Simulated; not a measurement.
**NiO2: a trial structure relaxed**

Where does this trial cell of NiO2 go when cell and atoms are let free, and does the end survive a random kick?

Method: DFT PBE, scalar-relativistic, plane waves, PAW.

1 further run of the same task is left out (it didn't finish). Runs told in other sessions of the task aren't counted.

### Step 1. The system as given

The structure is monoclinic, space group C2/m (No. 12). Conventional cell: a = 4.875 Å, b = 2.814 Å, c = 4.802 Å, α = 90.00°, β = 109.55°, γ = 90.00°. Ni (site symmetry 2/m) is surrounded by 6 O at 1.92 to 1.95 Å. Around O (site symmetry m) lie 3 Ni at 1.92 to 1.95 Å.

Cell or atoms stand a little off a more symmetric structure (R-3m at a tolerance of 0.3 Å), so results at this geometry aren't those of that ideal crystal.

As a file:

```cif
data_structure
_symmetry_space_group_name_H-M 'P 1'
_symmetry_Int_Tables_number 1
_cell_length_a 2.8146
_cell_length_b 2.8146
_cell_length_c 4.8023
_cell_angle_alpha 106.851
_cell_angle_beta 106.851
_cell_angle_gamma 59.987
_cell_volume 31.04
loop_
_atom_site_label
_atom_site_type_symbol
_atom_site_fract_x
_atom_site_fract_y
_atom_site_fract_z
_atom_site_occupancy
Ni1 Ni 0.00000 0.00000 0.00000 1
O1 O 0.73800 0.73800 0.23100 1
O2 O 0.26200 0.26200 0.76900 1
```

The start is a polymorph listed in a database, not an invented cell.

### Step 2. Probe: one point on a coarse mesh

input.yaml

```yaml
crystal:
  lattice:
    - [2.43770003, -1.40705001, 0.0]
    - [2.43770003, 1.40705001, 0.0]
    - [-1.60731995, 0.0, 4.52531004]
  atoms:
    - { symbol: Ni, position: [0.0, 0.0, 0.0], spin: 2.0 }
    - { symbol: O, position: [0.73799998, 0.73799998, 0.23100001] }
    - { symbol: O, position: [0.26200002, 0.26200002, 0.76899999] }
basis:
  ecutwfc: 420
kpoints:
  mp_grid: { grid: [8, 8, 4] }
hamiltonian:
  xc: pbe
scf:
  occupations: { method: gaussian, width: 0.1 }
  lower_state_search: "off"
output:
  forces: true
  stress: true
  eigenvalues: true
  populations: true
magnetization:
  spin_polarized: true
```

The run is started by

```sh
dft run input.yaml --threads 1 --pin off --max-ram 2560MiB --backend cpu --events-out ev --progress --plain --runs-dir out
```

Log, shortened:

```text
Warning: RAYON_NUM_THREADS=1 ignored (pool sized by the plan → 1); use --threads N
[...]
Pseudopotentials: kind: paw
Pseudopotential: Ni, paw, valence charge 18, recommended cutoff 420 eV (normal), Ni.paw
Pseudopotential: O, paw, valence charge 6, recommended cutoff 420 eV (normal), O.paw
Functional definition: PBE
[...]
Crystal: 3 atoms, lattice volume = 31.043 Å³
Basis set: ecut = 420 eV, 613 PW (Γ), exchange–correlation on 40×40×72 points (8 copies of the dense FFT grid, shifted against one another)
Bands: 20, of which v1, the nominal top of the filled ones, is band 15 counted from 1 (14 counted from 0)
Symmetry: 4 space group operations
Space group: C2/m (ITA 12), of the structure as read, at distance tolerance 3.1e-5 Å
Magnetic group: BNS 12.58 (UNI 65), of the structure as read, at distance tolerance 3.1e-5 Å
k-points: 78 of 256
[...]
WARN: the starting moments were not kept: the SCF closed with an absolute magnetisation of 2.6e-6 μB, where they sum to 2 μB in size (1 site). That is at most 0.1 of that sum. Measured as dr2_m measures the in/out step, that magnetisation stands 4.5e-12 eV from none, at or under the [...]
E sigma→0 (E₀):  -6971.544233 eV
Fermi energy:    7.719551 eV
[...]
--- Forces (eV/Å), atoms counted from 1 ---
  atom   1  Ni     0.00000000     0.00000000     0.00000000
  atom   2  O      0.21715884    -0.00000000    -1.75386859
  atom   3  O     -0.21715884     0.00000000     1.75386859
[...]
--- Stress (GPa, compression-positive) ---
       -8.234800      -0.000000       2.272663
       -0.000000      -6.903090       0.000000
        2.272663       0.000000     -14.845896
  P = ⅓ Tr σ = -9.9946 GPa (-99.946 kbar)
--- Band table (eV; the first three rows and the last of 156) ---
  k-point 0 ↑: bands = ["-96.6411", "-57.0331", "-57.0013", "-56.9018", "-11.6175", "-9.6471", "1.6891", "2.6787", "2.7582", "5.4334", "5.4752", "6.5507", "6.6187", "6.7397", "6.9510", "9.2209", "9.3378", "14.6933", "18.3252", "22.8816"]
[...]
--- Löwdin populations: 3 sites ---
  site symbol       q [e]    m [muB]
     0     Ni     16.7627    -0.0000
     1      O      6.5591     0.0000
     2      O      6.5591     0.0000
  spilling = 0.003967 (of n_electrons = 30.000000)
```

It took 9.2 s on 1 thread of Arm Neoverse V2, shared host; peak memory 0.34 GiB.

Site by site:

| atom | Löwdin electrons |
| --- | --- |
| Ni1 | 16.76 |
| O2 | 6.56 |
| O3 | 6.56 |

From the probe: pressure -10.0 GPa, largest force 1.77 eV/Å, gap on this mesh 0.78 eV. A guess like this is first relaxed loosely on the coarse mesh.

[end of part 1 of 4]
